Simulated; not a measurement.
**Fe9Co7: properties at the relaxed cell**

Aim: for Fe9Co7, compare with the cell as listed and measure the bulk modulus from energies at several volumes.

Computed with an electronic-structure code (DFT r2SCAN, scalar-relativistic, plane waves, PAW, unless a step's input says otherwise).

## 1. Starting point

It takes space group Pm-3m (No. 221, cubic). Conventional cell: a = 5.674 Å, b = 5.674 Å, c = 5.674 Å, α = 90.00°, β = 90.00°, γ = 90.00°. Around Fe (site symmetry 3m) lie 7 Co at 2.45 to 2.46 Å and 1 Fe at 2.46 Å. Fe (site symmetry m-3m) is surrounded by 8 Fe at 2.46 Å. Co (site symmetry 4/mmm) is surrounded by 8 Fe at 2.46 Å. Co (site symmetry m-3m) has 8 Fe at 2.45 Å in its first shell of neighbours.

Structure file:

```xyz
16
Lattice="5.6744 0.0000 0.0000 0.0000 5.6744 0.0000 0.0000 0.0000 5.6744" Properties=species:S:1:pos:R:3 pbc="T T T"
Fe    4.2536    4.2536    4.2536
Fe    1.4208    4.2536    4.2536
Fe    1.4208    1.4208    1.4208
Fe    4.2536    1.4208    4.2536
Fe    4.2536    4.2536    1.4208
Fe    4.2536    1.4208    1.4208
Fe    1.4208    1.4208    4.2536
Fe    1.4208    4.2536    1.4208
Fe    0.0000    0.0000    0.0000
Co    0.0000    2.8372    2.8372
Co    2.8372    0.0000    0.0000
Co    2.8372    2.8372    0.0000
Co    2.8372    0.0000    2.8372
Co    0.0000    0.0000    2.8372
Co    2.8372    2.8372    2.8372
Co    0.0000    2.8372    0.0000
```

It goes back to an entry of the Materials Project, which need not be the stable form.

This cell was relaxed beforehand with the same method: volume 11.42 Å³/atom, gap on the mesh none (metal), site moments up to 3.0 μB.

## 2. The cell as listed, for comparison

input.yaml reads:

```yaml
crystal:
  lattice:
    - [5.67308726, 0.0, 0.0]
    - [0.0, 5.67308726, 0.0]
    - [0.0, 0.0, 5.67308726]
  atoms:
    - { symbol: Fe, position: [0.74957907, 0.74957907, 0.74957907], spin: 3.34 }
    - { symbol: Fe, position: [0.25042093, 0.74957907, 0.74957907], spin: 3.34 }
    - { symbol: Fe, position: [0.25042093, 0.25042093, 0.25042093], spin: 3.34 }
    - { symbol: Fe, position: [0.74957907, 0.25042093, 0.74957907], spin: 3.34 }
    - { symbol: Fe, position: [0.74957907, 0.74957907, 0.25042093], spin: 3.34 }
    - { symbol: Fe, position: [0.74957907, 0.25042093, 0.25042093], spin: 3.34 }
    - { symbol: Fe, position: [0.25042093, 0.25042093, 0.74957907], spin: 3.34 }
    - { symbol: Fe, position: [0.25042093, 0.74957907, 0.25042093], spin: 3.34 }
    - { symbol: Fe, position: [0.0, 0.0, 0.0], spin: 2.91 }
    - { symbol: Co, position: [0.0, 0.5, 0.5], spin: 2.12 }
    - { symbol: Co, position: [0.5, 0.0, 0.0], spin: 2.13 }
    - { symbol: Co, position: [0.5, 0.5, 0.0], spin: 2.12 }
    - { symbol: Co, position: [0.5, 0.0, 0.5], spin: 2.12 }
    - { symbol: Co, position: [0.0, 0.0, 0.5], spin: 2.13 }
    - { symbol: Co, position: [0.5, 0.5, 0.5], spin: 2.13 }
    - { symbol: Co, position: [0.0, 0.5, 0.0], spin: 2.13 }
basis:
  ecutwfc: 500
kpoints:
  mp_grid: { grid: [6, 6, 6] }
hamiltonian:
  xc: r2scan
scf:
  occupations: { method: gaussian, width: 0.1 }
output:
  forces: true
  stress: true
  eigenvalues: true
  populations: true
magnetization:
  spin_polarized: true
```

Started as:

```console
> dft run input.yaml --threads 4 --pin off --max-ram 10240MiB --backend cpu --events-out ev --progress --plain --runs-dir out
```

Output:

```text
[... 52 lines left out ...]
SCF 1 converged in 19 iterations: F = -76297.218221 eV  dr2 = 3.65e-9
this state was not tested for a lower state beside it, because the mixer in use, unlike msr1, does not test its closes by its own steps (another_mixer; see scf.mixing.algorithm and scf.lower_state_search)
SCF converged after 19 iterations
Magnetization: 38.4579 μB (150.7289 up, 112.2711 down)
Absolute magnetization: 42.9565 μB (∫|ρ↑−ρ↓|, with the PAW one-centre terms)
Spin contamination: 1.4553 ħ² per cell (⟨S²⟩ above its minimum at these occupations)
Per-site moments (μB) at R_I (Å): [(3.0345284798207564, 1.0116078854546753), (3.0345284798207546, 1.0116078854546753), (3.0345284798207524, 1.0116078854546753), (3.034528479820755, 1.0116078854546753), (3.0345284798207564, 1.0116078854546753), (3.0345284798207532, 1.0116078854546753), (3.0345284798207546, 1.0116078854546753), (3.034528479820756, 1.0116078854546753), (2.6494591557191214, 1.0150201596267399), (1.9286216303838803, 1.0127465876313533), (1.9395788949939263, 1.0138840109222658), (1.9286216303838812, 1.0127465876313533), (1.928621630383883, 1.0127465876313533), (1.939578894993931, 1.0138840109222658), (1.9387508675933358, 1.0116078854546753), (1.9395788949939274, 1.0138840109222658)]
Free energy (F): -76297.218221 eV
Harris-Foulkes:  -76297.218221 eV  (|F-HF|=3.38e-9)
Internal energy: -76297.199377 eV  (E = F + TS)
E sigma→0 (E₀):  -76297.208799 eV
Entropy (-TS):   -0.018844 eV (-1.178 meV/atom)
Fermi energy:    18.533230 eV
--- Per-component energies (eV) ---
  E_band       = -4132.253758
  E_kinetic    = 6303.384414
  E_local      = -39011.485313  (includes V_loc(G=0)·N_el)
  E_nonlocal   = 5204.784353
  E_hartree    = 16361.753414
  E_xc         = -2119.347199
  E_vxc        = -3117.362147  (∫ρ·V_xc dr)
  E_paw        = -23081.097735  (= ΣΔE_a)
  E_vpaw       = -6446.580516  (= ΣTr[D̂ρ^β])
  E_aug_tail   = 0.002661  (compensation charges beyond the density's cutoff)
  E_vtau       = 211.493542  (kinetic-family band-sum trace: ∫τ·v_τ [+ j·A + Jᵃ·Aᵃ] dr)
  E_ewald      = -39950.522255
  E_core_change = -4.671718  (= ΣΔE_core)
  E_smearing   = -0.018844  (= −TS)
  E_closure    = -0.000000  (closes the sum)
  Σ components = -76297.218221   (vs F -76297.218221, Δ=0.00e0)
--- Forces (eV/Å), atoms counted from 1 ---
  atom   1  Fe     0.00300341     0.00300341     0.00300341
  atom   2  Fe    -0.00300341     0.00300341     0.00300341
  atom   3  Fe    -0.00300341    -0.00300341    -0.00300341
  atom   4  Fe     0.00300341    -0.00300341     0.00300341
  atom   5  Fe     0.00300341     0.00300341    -0.00300341
  atom   6  Fe     0.00300341    -0.00300341    -0.00300341
  atom   7  Fe    -0.00300341    -0.00300341     0.00300341
  atom   8  Fe    -0.00300341     0.00300341    -0.00300341
  atom   9  Fe     0.00000000     0.00000000     0.00000000
  atom  10  Co     0.00000000    -0.00000000     0.00000000
  atom  11  Co     0.00000000    -0.00000000    -0.00000000
  atom  12  Co     0.00000000     0.00000000     0.00000000
  atom  13  Co     0.00000000    -0.00000000    -0.00000000
  atom  14  Co     0.00000000    -0.00000000    -0.00000000
  atom  15  Co     0.00000000    -0.00000000     0.00000000
  atom  16  Co     0.00000000     0.00000000    -0.00000000
  max |Σ_I F_I| component: 1.60e-17 eV/Å
--- Stress (GPa, compression-positive) ---
        0.141025       0.000000       0.000000
        0.000000       0.141025       0.000000
        0.000000       0.000000       0.141025
  P = ⅓ Tr σ = 0.1410 GPa (1.410 kbar)
--- Band table (eV; the first three rows and the last of 40) ---
  k-point 0 ↑: bands = ["-81.9888", "-81.9760", "-81.9754", "-81.9754", "-81.9613", "-81.9613", "-81.9608", "-74.5987", "-74.5936", "-74.5936", "-74.5936", "-74.5886", "-74.5886", "-74.5886", "-74.5838", "-73.4345", "-43.8056", "-43.8056", "-43.8056", "-43.8046", "-43.8046", "-43.8046", "-43.7991", "-43.7991", "-43.7991", "-43.7631", "-43.7631", "-43.7631", "-43.7572", "-43.7572", "-43.7572", "-43.7570", "-43.7570", "-43.7570", "-43.7527", "-43.7527", "-43.7527", "-39.3364", "-39.3364", "-39.3233", "-39.3233", "-39.3233", "-39.3119", "-39.3119", "-39.3119", "-39.2980", "-39.2980", "-39.2980", "-39.2702", "-39.2702", "-39.2702", "-39.2652", "-39.2652", "-39.2402", "-39.2136", "-39.2136", "-39.2136", "-39.1866", "-39.1866", "-39.1866", "-39.1688", "-38.1301", "-38.1301", "-38.1301", "9.0864", "12.2661", "12.2661", "12.3221", "12.3966", "12.3966", "12.5200", "12.5200", "12.5200", "12.7416", "12.7416", "12.7416", "12.8791", "12.8791", "12.9487", "13.7501", "13.7501", "13.7501", "13.7673", "13.7673", "13.7673", "13.8126", "13.8126", "13.8126", "13.9494", "13.9494", "13.9494", "14.1695", "14.2716", "14.2716", "14.3167", "14.3167", "14.3167", "14.7728", "14.7728", "14.7728", "14.9473", "14.9473", "14.9473", "15.0065", "15.0065", "15.0065", "15.4688", "15.4688", "15.4688", "15.5605", "15.5605", "15.5605", "15.6281", "15.6281", "15.7149", "15.7496", "15.7496", "15.8215", "15.8300", "15.8300", "15.8987", "15.9064", "15.9064", "15.9064", "15.9154", "15.9154", "15.9408", "15.9408", "15.9630", "15.9630", "15.9630", "16.1883", "16.1883", "16.1883", "16.3024", "16.3024", "17.0664", "17.0664", "17.0664", "17.2079", "17.2666", "17.2666", "17.2666", "17.3122", "17.3122", "17.3122", "17.3586", "17.3586", "17.4578", "17.4578", "17.4578", "18.2924", "18.2924", "18.2924", "18.3796", "18.3796", "18.3796", "24.5540", "24.5540", "24.7452", "24.8418", "24.8418", "24.8418", "26.3306", "26.3306", "26.3306", "26.3400", "26.3400", "26.3400", "27.9121", "27.9121", "27.9121", "28.1918", "28.8645", "33.4865", "33.4865", "34.8611", "34.8611", "34.8611", "35.0205", "35.0205", "35.0205", "35.1261", "35.1261", "35.1261"]
  k-point 1 ↑: bands = ["-81.9888", "-81.9760", "-81.9754", "-81.9754", "-81.9613", "-81.9613", "-81.9609", "-74.5983", "-74.5939", "-74.5933", "-74.5933", "-74.5889", "-74.5889", "-74.5883", "-74.5841", "-73.4345", "-43.8055", "-43.8055", "-43.8043", "-43.8043", "-43.8034", "-43.8020", "-43.7995", "-43.7995", "-43.7970", "-43.7640", "-43.7628", "-43.7628", "-43.7597", "-43.7584", "-43.7574", "-43.7574", "-43.7570", "-43.7570", "-43.7550", "-43.7528", "-43.7528", "-39.3355", "-39.3333", "-39.3241", "-39.3216", "-39.3216", "-39.3122", "-39.3122", "-39.3085", "-39.2999", "-39.2965", "-39.2965", "-39.2721", "-39.2721", "-39.2699", "-39.2680", "-39.2655", "-39.2394", "-39.2156", "-39.2126", "-39.2126", "-39.1886", "-39.1886", "-39.1857", "-39.1703", "-38.1301", "-38.1300", "-38.1300", "9.2337", "12.1175", "12.3166", "12.3369", "12.3928", "12.4526", "12.4615", "12.5584", "12.5584", "12.6208", "12.7926", "12.7926", "12.8942", "12.9327", "13.1158", "13.6293", "13.6397", "13.7277", "13.7277", "13.7708", "13.7708", "13.8282", "13.8511", "13.8511", "13.8727", "13.9479", "13.9479", "14.1399", "14.1676", "14.2288", "14.4482", "14.4482", "14.5561", "14.7702", "14.7702", "14.8066", "14.8263", "14.8263", "14.9326", "14.9326", "15.0843", "15.1007", "15.1379", "15.1571", "15.5305", "15.5526", "15.5526", "15.6575", "15.6575", "15.6689", "15.6786", "15.6786", "15.7069", "15.7388", "15.7742", "15.8069", "15.8327", "15.8688", "15.9084", "15.9128", "15.9341", "15.9479", "15.9479", "15.9522", "15.9717", "16.0129", "16.0805", "16.1822", "16.2900", "16.3136", "16.3136", "16.3268", "16.6204", "16.7374", "16.7374", "16.9890", "16.9890", "17.0268", "17.2102", "17.3182", "17.3182", "17.3204", "17.3827", "17.3827", "17.3934", "17.4041", "18.1960", "18.2621", "18.2621", "18.2694", "18.5863", "19.0630", "19.0630", "24.6353", "24.6413", "24.6413", "24.8705", "25.0509", "25.1943", "25.3375", "25.3375", "25.9117", "26.0165", "26.8231", "28.1032", "28.1032", "28.1928", "28.1928", "28.9853", "29.5748", "32.7946", "32.9454", "33.0905", "33.0905", "33.2128", "33.2128", "33.5352", "34.2815", "34.8811", "35.0611", "35.0611"]
  k-point 2 ↑: bands = ["-81.9887", "-81.9758", "-81.9755", "-81.9753", "-81.9614", "-81.9613", "-81.9610", "-74.5974", "-74.5949", "-74.5924", "-74.5924", "-74.5898", "-74.5898", "-74.5874", "-74.5850", "-73.4345", "-43.8055", "-43.8055", "-43.8033", "-43.8033", "-43.8005", "-43.8005", "-43.7982", "-43.7952", "-43.7918", "-43.7675", "-43.7665", "-43.7622", "-43.7622", "-43.7607", "-43.7595", "-43.7580", "-43.7580", "-43.7568", "-43.7568", "-43.7531", "-43.7531", "-39.3331", "-39.3265", "-39.3251", "-39.3181", "-39.3181", "-39.3132", "-39.3132", "-39.3057", "-39.2994", "-39.2921", "-39.2921", "-39.2774", "-39.2774", "-39.2759", "-39.2689", "-39.2664", "-39.2373", "-39.2201", "-39.2098", "-39.2098", "-39.1933", "-39.1933", "-39.1830", "-39.1742", "-38.1302", "-38.1300", "-38.1300", "9.6659", "11.2202", "12.4583", "12.4892", "12.6064", "12.6146", "12.6445", "12.6620", "12.6620", "12.8480", "12.8523", "12.8523", "12.8765", "12.9062", "13.0664", "13.2345", "13.3501", "13.7066", "13.7066", "13.7467", "13.7467", "13.7846", "14.0010", "14.0010", "14.0065", "14.0580", "14.0706", "14.0706", "14.2156", "14.3278", "14.5386", "14.5386", "14.6588", "14.7177", "14.7577", "14.7577", "14.8072", "14.8072", "14.8502", "14.8502", "14.9207", "14.9482", "15.1020", "15.1020", "15.1740", "15.3017", "15.3025", "15.3648", "15.3843", "15.5488", "15.6805", "15.6805", "15.7148", "15.7607", "15.8317", "15.8776", "15.8776", "15.8791", "15.9126", "15.9145", "15.9265", "15.9265", "15.9308", "15.9697", "16.0065", "16.0215", "16.0215", "16.0386", "16.2769", "16.3381", "16.4240", "16.4483", "16.5802", "16.5802", "16.5906", "16.7306", "16.7306", "16.9112", "17.0438", "17.1603", "17.1603", "17.2540", "17.4819", "17.5017", "17.5616", "17.5616", "17.9844", "18.0407", "18.0691", "18.0691", "20.2472", "20.2472", "20.3480", "23.0600", "23.0600", "24.6899", "24.7507", "24.9661", "25.3580", "25.5340", "26.3676", "26.5123", "26.6453", "26.6453", "28.9203", "28.9203", "29.9987", "29.9987", "30.4063", "30.5537", "30.6140", "30.7015", "30.7015", "31.1650", "31.5222", "31.5222", "33.6812", "33.9146", "33.9146", "34.3414", "34.8019"]
  k-point 19 ↓: bands = ["-78.7735", "-78.7519", "-78.7519", "-78.7519", "-78.7485", "-78.7485", "-78.7485", "-69.9393", "-69.9384", "-69.9382", "-69.9382", "-69.9382", "-69.9381", "-69.9381", "-69.9381", "-69.3381", "-40.6425", "-40.6425", "-40.6425", "-40.6258", "-40.6258", "-40.6258", "-40.6257", "-40.6257", "-40.6257", "-40.6212", "-40.6212", "-40.6212", "-40.6211", "-40.6211", "-40.6211", "-40.6204", "-40.6204", "-40.6202", "-40.6060", "-40.6060", "-40.6058", "-34.6830", "-34.6830", "-34.6830", "-34.6636", "-34.6636", "-34.6636", "-34.6628", "-34.6628", "-34.6628", "-34.6617", "-34.6617", "-34.6617", "-34.6617", "-34.6617", "-34.6602", "-34.6602", "-34.6602", "-34.6602", "-34.6602", "-34.6511", "-34.6499", "-34.6480", "-34.6480", "-34.6480", "-34.0639", "-34.0639", "-34.0639", "12.1363", "12.1449", "12.1449", "12.1449", "12.1727", "12.1727", "12.1727", "12.4040", "15.9920", "15.9920", "15.9936", "15.9936", "15.9936", "16.0049", "16.0049", "16.0049", "16.0419", "16.0419", "16.0419", "16.0809", "16.0809", "16.0809", "16.1082", "16.1082", "16.3255", "16.3470", "16.3470", "16.3470", "16.3866", "16.4042", "16.4042", "16.4042", "16.5496", "16.5496", "16.5508", "16.5508", "16.5508", "16.5788", "16.5788", "16.5788", "16.5825", "16.5825", "16.5825", "16.6982", "16.6982", "17.1359", "17.1359", "17.1359", "19.8232", "19.8232", "19.8285", "19.8285", "19.8285", "19.8525", "19.8525", "19.8525", "19.8634", "19.8634", "19.8634", "19.8909", "19.8909", "19.9263", "19.9263", "19.9263", "19.9883", "20.0225", "20.0534", "20.0534", "20.0534", "20.0927", "20.0927", "20.0927", "20.0945", "20.0945", "20.0954", "20.0954", "20.0954", "20.0958", "20.0958", "20.0958", "20.1029", "20.1029", "20.1029", "20.6659", "20.6659", "20.6659", "20.9086", "20.9086", "26.0240", "26.0240", "26.0240", "26.0241", "26.0241", "26.0353", "26.0353", "26.0353", "26.1860", "26.1860", "26.1860", "26.2240", "26.2240", "26.2240", "26.3064", "26.3064", "28.3300", "28.3824", "28.3824", "28.3824", "28.4539", "28.4539", "28.4539", "28.9062", "34.7694", "34.7694", "34.7694", "34.7791", "34.7791", "34.7899", "34.7899", "34.7899", "34.8716"]
--- Löwdin populations: 16 sites ---
  site symbol       q [e]    m [muB]
     0     Fe     15.6844     3.0537
     1     Fe     15.6844     3.0537
     2     Fe     15.6844     3.0537
     3     Fe     15.6844     3.0537
     4     Fe     15.6844     3.0537
     5     Fe     15.6844     3.0537
     6     Fe     15.6844     3.0537
     7     Fe     15.6844     3.0537
     8     Fe     15.8455     2.6982
     9     Co     16.7693     1.9032
    10     Co     16.7576     1.9137
    11     Co     16.7693     1.9032
    12     Co     16.7693     1.9032
    13     Co     16.7576     1.9137
    14     Co     16.7699     1.9060
    15     Co     16.7576     1.9137
  spilling = 0.016460 (of n_electrons = 263.000000)
```

Wall time 3.5 min (4 threads of Intel Xeon at 2.50GHz (Skylake/Cascade Lake), shared host); peak memory 2.3 GiB.

By site:

| atom | moment in the atom's sphere (μB) | Löwdin electrons |
| --- | --- | --- |
| Fe1 | 3.03 | 15.68 |
| Fe2 | 3.03 | 15.68 |
| Fe3 | 3.03 | 15.68 |
| Fe4 | 3.03 | 15.68 |
| Fe5 | 3.03 | 15.68 |
| Fe6 | 3.03 | 15.68 |
| Fe7 | 3.03 | 15.68 |
| Fe8 | 3.03 | 15.68 |
| Fe9 | 2.65 | 15.85 |
| Co10 | 1.93 | 16.77 |
| Co11 | 1.94 | 16.76 |
| Co12 | 1.93 | 16.77 |
| Co13 | 1.93 | 16.77 |
| Co14 | 1.94 | 16.76 |
| Co15 | 1.94 | 16.77 |
| Co16 | 1.94 | 16.76 |

The Löwdin counts miss 4.33 of the 263 electrons, which the atomic orbitals do not span, so they are no charges.

[end of part 1 of 3]
